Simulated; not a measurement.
# B₂GeH+ (triplet): correlated methods under varied settings

What do other methods and options give for B₂GeH+ (triplet) at this geometry, and how long do they take?

Program: an electronic-structure code, Gaussian basis. Level of theory: the settings change from run to run. These are calculated values, not measurements.

31 further runs of the same task are left out: 16 that didn't finish, 15 set aside as unsound or not needed.

### 1 The system

The geometry is a PBE0/def2-TZVP stationary point (not a proven minimum) of the parent state, kept for this charge and spin. No spin-orbit coupling is included. The filled d shell of Ge may be among the frozen orbitals whatever the setting's name suggests; the logs give the count.

4 atoms, charge 1, spin multiplicity 3.

Atoms are counted from 1 here; the program's logs count them from 0.

Bond lengths: B1–B2 1.556 Å, B1–Ge3 1.872 Å, B2–Ge3 2.134 Å, B2–H4 1.183 Å. Angles: B2–B1–Ge3 76.4°, B1–B2–Ge3 58.5°, B1–B2–H4 161.7°, Ge3–B2–H4 139.8°, B1–Ge3–B2 45.1°.

Geometry (Å):

```xyz
4
charge 1, multiplicity 3
B     0.0000   -1.0293    1.0714
B     0.0000    0.4089    1.6661
Ge    0.0000    0.0742   -0.4413
H     0.0000    1.3046    2.4393
```

### 2 CCSD(T) on ROHF/cc-pVDZ

File in.yaml:

```yaml
crystal:
  periodic: [false, false, false]
  atoms:
    - {symbol: B, position_ang: [0.000000, -1.029260, 1.071367]}
    - {symbol: B, position_ang: [0.000000, 0.408908, 1.666092]}
    - {symbol: Ge, position_ang: [0.000000, 0.074225, -0.441263]}
    - {symbol: H, position_ang: [0.000000, 1.304568, 2.439302]}
basis:
  gaussian: {orbitals: cc-pVDZ}
total_charge: 1
magnetization: {spin_polarized: false, initial_magnetization: 2}
correlation: {method: ccsd_t, electrons: outside_noble_gas}
scf: {lower_state_search: off}
```

The run is started by

```console
$ dft run in.yaml --threads 1 --pin off --events-out ev --progress --plain --max-ram 2393MiB
```

The program printed (excerpt; [...] marks lines left out):

```text
Functional definition: HF
  name "HF"
  cite "Fock, Z. Phys. 61, 126 (1930) doi:10.1007/BF01340294"
  parent pbe
[...]
637 factors; integrals over basis functions are off by at most 8.6e-4 eV
[...]
mean field -57819.92462447 eV, -2124.8430381967 hartree, gradient 1.8e-6 eV, S^2 2.000000; 0 other end points of the search recorded, 0 dependent functions left out
16 core orbitals not correlated: weight in the atoms' cores, before any rotation towards them, 0.999 or more for the frozen orbitals, at most 0.001 for the correlated occupied ones
reference -57819.92462447 eV, -2124.8430381967 hartree; 6, 4 occupied and 38, 40 virtual orbitals, 637 factors
second order -5.32154321 eV of doubles, -0.09328303 eV of singles
cycle   1  -5.90741979 eV  change   -4.9e-1 eV  update   8.6e-2
[...]
cycle  13  -6.25384248 eV  change    8.9e-6 eV  update   1.2e-5
perturbative correction -0.36311488 eV, -0.0133442258 hartree
Total energy: -57826.54158183 eV, -2125.0862068946 hartree
Checks for a lower state left out: stability, starts, cluster_reference, orbital_swaps, neighbouring_geometries, increment
```

It took 4.6 s on 1 thread of Intel Xeon at 2.50GHz, shared host.

From the report: correlation -6.6170 eV; T1 0.043; largest double amplitude 0.12.

### 3 CCSDT(Q) on ROHF/STO-3G

in.yaml: that of step 2 with these lines changed.

```diff
@@ -8,6 +8,5 @@
 basis:
-  gaussian: {orbitals: cc-pVDZ}
+  gaussian: {orbitals: STO-3G}
 total_charge: 1
 magnetization: {spin_polarized: false, initial_magnetization: 2}
-correlation: {method: ccsd_t, electrons: outside_noble_gas}
-scf: {lower_state_search: off}
+correlation: {method: ccsdt_q, electrons: outside_noble_gas, diis_vectors: 2}
```

Launched as before.

The program printed (excerpt; [...] marks lines left out):

```text
Functional definition: HF
  name "HF"
  cite "Fock, Z. Phys. 61, 126 (1930) doi:10.1007/BF01340294"
  parent pbe
[...]
430 factors; integrals over basis functions are off by at most 5.1e-8 eV
[...]
mean field -57162.23800983 eV, -2100.6735009048 hartree, gradient 1.8e-6 eV, S^2 2.000000; 11 other end points of the search recorded, 0 dependent functions left out
[...]
determinant -57162.23800983 eV, -2100.6735009048 hartree, with singles and doubles -57166.26185432 eV, -2100.8213744623 hartree
determinant -57161.17663738 eV, -2100.6344961866 hartree, with singles and doubles -57165.43721262 eV, -2100.7910694387 hartree
determinant -57160.88121547 eV, -2100.6236396315 hartree, with singles and doubles -57164.44691924 eV, -2100.7546768284 hartree
determinant -57159.76202523 eV, -2100.5825101489 hartree, with singles and doubles -57162.77206791 eV, -2100.6931271770 hartree
determinant -57158.97465359 eV, -2100.5535747747 hartree, with singles and doubles -57163.26614041 eV, -2100.7112840066 hartree
determinant -57158.74052785 eV, -2100.5449708124 hartree, with singles and doubles -57163.36923923 eV, -2100.7150728185 hartree
16 core orbitals not correlated, not the lowest: weight in the atoms' cores, before any rotation towards them, 0.701 or more for the frozen orbitals, at most 0.283 for the correlated occupied ones
reference -57162.23800983 eV, -2100.6735009048 hartree; 6, 4 occupied and 7, 9 virtual orbitals, 430 factors
second order -3.24048331 eV of doubles, -0.04340116 eV of singles
cycle   1  -3.65698191 eV  change   -3.7e-1 eV  update   1.0e-1
[...]
cycle  34  -4.28094062 eV  change    7.5e-8 eV  update   7.9e-7
perturbative correction -0.02004715 eV, -0.0007367192 hartree
Total energy: -57166.53899760 eV, -2100.8315592899 hartree
```

Run time: 17 s. Hardware: 1 thread of Intel Xeon at 2.50GHz, shared host.

From the report: correlation -4.3010 eV; T1 0.045; largest double amplitude 0.14.

### 4 MP2 on ROHF/cc-pVDZ

in.yaml: that of step 3 with these lines changed.

```diff
@@ -8,5 +8,7 @@
 basis:
-  gaussian: {orbitals: STO-3G}
+  gaussian: {orbitals: cc-pVDZ}
 total_charge: 1
 magnetization: {spin_polarized: false, initial_magnetization: 2}
-correlation: {method: ccsdt_q, electrons: outside_noble_gas, diis_vectors: 2}
+correlation: {method: mp2, electrons: valence}
+scf: {lower_state_search: off}
+output: {forces: true}
```

Same command.

The program printed (excerpt; [...] marks lines left out):

```text
Functional definition: HF
  name "HF"
  cite "Fock, Z. Phys. 61, 126 (1930) doi:10.1007/BF01340294"
  parent pbe
[...]
637 factors; integrals over basis functions are off by at most 8.6e-4 eV
[...]
mean field -57819.92462447 eV, -2124.8430381967 hartree, gradient 1.8e-6 eV, S^2 2.000000; 0 other end points of the search recorded, 0 dependent functions left out
11 core orbitals not correlated: weight in the atoms' cores, before any rotation towards them, 1.000 or more for the frozen orbitals, at most 0.000 for the correlated occupied ones
reference -57819.92462447 eV, -2124.8430381967 hartree; 11, 9 occupied and 38, 40 virtual orbitals, 637 factors
second order -5.83026467 eV of doubles, -0.09669204 eV of singles
[...]
Total energy: -57825.85158119 eV, -2125.0608498386 hartree
Atom 0 at     0.000000    -1.029260     1.071367 Å, force    -0.000000    -2.983137     0.613468 eV/Å
Atom 1 at     0.000000     0.408908     1.666092 Å, force    -0.000000     2.097611     1.780438 eV/Å
Atom 2 at     0.000000     0.074225    -0.441263 Å, force     0.000000     0.809716    -2.562538 eV/Å
Atom 3 at     0.000000     1.304568     2.439302 Å, force     0.000000     0.075809     0.168632 eV/Å
Dipole moment:     0.000000     0.123108     0.237606 e Å
Checks for a lower state left out: starts, cluster_reference, orbital_swaps, neighbouring_geometries, increment
```

It took 7 s on 1 thread of Intel Xeon at 2.50GHz, shared host.

### 5 HF/6-31G

File in.yaml:

```yaml
crystal:
  periodic: [false, false, false]
  atoms:
    - {symbol: B, position_ang: [0.000000, -1.029260, 1.071367]}
    - {symbol: B, position_ang: [0.000000, 0.408908, 1.666092]}
    - {symbol: Ge, position_ang: [0.000000, 0.074225, -0.441263]}
    - {symbol: H, position_ang: [0.000000, 1.304568, 2.439302]}
basis:
  gaussian: {orbitals: 6-31G}
total_charge: 1
magnetization: {spin_polarized: true, initial_magnetization: 2}
hamiltonian: {xc: hf}
scf: {lower_state_search: light}
output: {forces: true, orbitals: {seedname: orbitals}}
```

Launched as before.

The program printed (excerpt; [...] marks lines left out):

```text
Functional definition: HF
  name "HF"
  cite "Fock, Z. Phys. 61, 126 (1930) doi:10.1007/BF01340294"
  parent pbe
[...]
534 factors; integrals over basis functions are off by at most 3.3e-4 eV
[...]
mean field -57810.98815108 eV, -2124.5146288569 hartree, gradient 1.7e-5 eV, S^2 2.217832; 3 other end points of the search recorded, 0 dependent functions left out
[...]
reference -57810.98815108 eV, -2124.5146288569 hartree; 22, 20 occupied and 27, 29 virtual orbitals, 534 factors
Total energy: -57810.98815108 eV, -2124.5146288569 hartree
Atom 0 at     0.000000    -1.029260     1.071367 Å, force     0.000000    -2.261163     0.973366 eV/Å
Atom 1 at     0.000000     0.408908     1.666092 Å, force    -0.000000     1.918006     3.227637 eV/Å
Atom 2 at     0.000000     0.074225    -0.441263 Å, force    -0.000000     0.709104    -3.844472 eV/Å
Atom 3 at     0.000000     1.304568     2.439302 Å, force     0.000000    -0.365947    -0.356530 eV/Å
Dipole moment:     0.000000     0.016597     0.330553 e Å
```

It took 12 s on 1 thread of Intel Xeon at 2.50GHz, shared host.

From the report: ⟨S²⟩ of the determinant 2.218 (pure triplet: 2.00).

### 6 BCCD(T)/cc-pVDZ

in.yaml: that of step 5 with these lines changed.

```diff
@@ -8,7 +8,7 @@
 basis:
-  gaussian: {orbitals: 6-31G}
+  gaussian: {orbitals: cc-pVDZ}
 total_charge: 1
 magnetization: {spin_polarized: true, initial_magnetization: 2}
-hamiltonian: {xc: hf}
-scf: {lower_state_search: light}
-output: {forces: true, orbitals: {seedname: orbitals}}
+hamiltonian: {xc: {name: B3LYP}}
+correlation: {method: bccd_t, electrons: outside_noble_gas}
+output: {forces: true}
```

Same command.

The program printed (excerpt; [...] marks lines left out):

```text
Functional definition: B3LYP
  name "B3LYP"
  cite "Stephens, Devlin, Chabalowski & Frisch, J. Phys. Chem. 98, 11623 (1994) doi:10.1021/j100096a001"
  cite "Becke, Phys. Rev. A 38, 3098 (1988) doi:10.1103/PhysRevA.38.3098"
  cite "Lee, Yang & Parr, Phys. Rev. B 37, 785 (1988) doi:10.1103/PhysRevB.37.785"
  cite "Vosko, Wilk & Nusair, Can. J. Phys. 58, 1200 (1980) doi:10.1139/p80-159"
[...]
637 factors; integrals over basis functions are off by at most 8.6e-4 eV
[...]
mean field -57874.58510935 eV, -2126.8517739660 hartree, gradient 5.9e-6 eV, S^2 2.004368; 5 other end points of the search recorded, 0 dependent functions left out
16 core orbitals not correlated: weight in the atoms' cores, before any rotation towards them, 0.999 or more for the frozen orbitals, at most 0.001 for the correlated occupied ones
reference -57819.56763636 eV, -2124.8299191256 hartree; 6, 4 occupied and 38, 40 virtual orbitals, 637 factors
second order -5.57985752 eV of doubles, -0.22082757 eV of singles
cycle   1  -6.12375623 eV  change   -3.3e-1 eV  update   7.8e-2
[...]
cycle  21  -6.40433426 eV  change    5.5e-8 eV  update   2.9e-7
perturbative correction -0.37047852 eV, -0.0136148346 hartree
[...]
Total energy: -57826.34244914 eV, -2125.0788889031 hartree
Atom 0 at     0.000000    -1.029260     1.071367 Å, force     0.000000    -3.195068     1.007366 eV/Å
Atom 1 at     0.000000     0.408908     1.666092 Å, force    -0.000000     1.960500     2.275109 eV/Å
Atom 2 at     0.000000     0.074225    -0.441263 Å, force    -0.000000     1.037747    -3.457744 eV/Å
Atom 3 at     0.000000     1.304568     2.439302 Å, force    -0.000000     0.196822     0.175269 eV/Å
Dipole moment:    -0.000000     0.076938     0.307645 e Å
```

Run time: 32 s. Hardware: 1 thread of Intel Xeon at 2.50GHz, shared host.

From the report: ⟨S²⟩ of the determinant 2.004 (pure triplet: 2.00); correlation -6.7748 eV; largest double amplitude 0.10.

### 7 CCSD(T) on ROHF/cc-pVDZ

in.yaml: that of step 6 with these lines changed.

```diff
@@ -10,5 +10,5 @@
 total_charge: 1
-magnetization: {spin_polarized: true, initial_magnetization: 2}
-hamiltonian: {xc: {name: B3LYP}}
-correlation: {method: bccd_t, electrons: outside_noble_gas}
+magnetization: {spin_polarized: false, initial_magnetization: 2}
+correlation: {method: ccsd_t, electrons: outside_noble_gas}
+scf: {lower_state_search: off}
 output: {forces: true}
```

Launched as before.

The program printed (excerpt; [...] marks lines left out):

```text
Functional definition: HF
  name "HF"
  cite "Fock, Z. Phys. 61, 126 (1930) doi:10.1007/BF01340294"
  parent pbe
[...]
637 factors; integrals over basis functions are off by at most 8.6e-4 eV
[...]
mean field -57819.92462447 eV, -2124.8430381967 hartree, gradient 1.8e-6 eV, S^2 2.000000; 0 other end points of the search recorded, 0 dependent functions left out
16 core orbitals not correlated: weight in the atoms' cores, before any rotation towards them, 0.999 or more for the frozen orbitals, at most 0.001 for the correlated occupied ones
reference -57819.92462447 eV, -2124.8430381967 hartree; 6, 4 occupied and 38, 40 virtual orbitals, 637 factors
second order -5.32154321 eV of doubles, -0.09328303 eV of singles
cycle   1  -5.90741977 eV  change   -4.9e-1 eV  update   8.6e-2
[...]
cycle  18  -6.25383995 eV  change   -2.3e-7 eV  update   4.3e-7
perturbative correction -0.36311379 eV, -0.0133441856 hartree
[...]
Total energy: -57826.54157821 eV, -2125.0862067614 hartree
Atom 0 at     0.000000    -1.029260     1.071367 Å, force     0.000000    -3.192896     1.005800 eV/Å
Atom 1 at     0.000000     0.408908     1.666092 Å, force    -0.000000     1.957979     2.263220 eV/Å
Atom 2 at     0.000000     0.074225    -0.441263 Å, force    -0.000000     1.038168    -3.444304 eV/Å
Atom 3 at     0.000000     1.304568     2.439302 Å, force    -0.000000     0.196750     0.175284 eV/Å
Dipole moment:     0.000000     0.075373     0.309655 e Å
Checks for a lower state left out: starts, cluster_reference, orbital_swaps, neighbouring_geometries, increment
```

Run time: 17 s. Hardware: 1 thread of Intel Xeon at 2.50GHz, shared host.

From the report: correlation -6.6170 eV; T1 0.043; largest double amplitude 0.12.

### 8 The runs in one table

Where basis and cores are those of an earlier RCCSDT(Q)/cc-pVDZ run (-57826.6162 eV), and the state is the same kind, the miss against it is given.

```
                              level         correlated  functions  energy (eV)  from RCCSDT(Q) (meV)   time
            CCSD(T) on ROHF/cc-pVDZ  outside noble gas         60  -57826.5416                  74.6  4.6 s
            CCSDT(Q) on ROHF/STO-3G  outside noble gas         29  -57166.5390                         17 s
                MP2 on ROHF/cc-pVDZ            valence         60  -57825.8516                          7 s
                           HF/6-31G                            49  -57810.9882                         12 s
BCCD(T)/cc-pVDZ (on B3LYP orbitals)  outside noble gas         60  -57826.3424                 273.7   32 s
            CCSD(T) on ROHF/cc-pVDZ  outside noble gas         60  -57826.5416                  74.6   17 s
```

### 9 Outcome

| quantity | value |
| --- | --- |
| runs | 6 |
| quickest | CCSD(T) on ROHF/cc-pVDZ, 4.6 s |
| slowest | BCCD(T)/cc-pVDZ (on B3LYP orbitals), 32 s |

What this shows: Total energies in different bases, with other cores or another treatment of relativity can't be set against each other. BCCD(T)/cc-pVDZ (on B3LYP orbitals) took 7 times as long as CCSD(T) on ROHF/cc-pVDZ; the jobs differ in more than the method. Among the correlated runs with a miss given, it spans +75 to +274 meV. Cores frozen from Kohn-Sham orbitals shift the total energy.
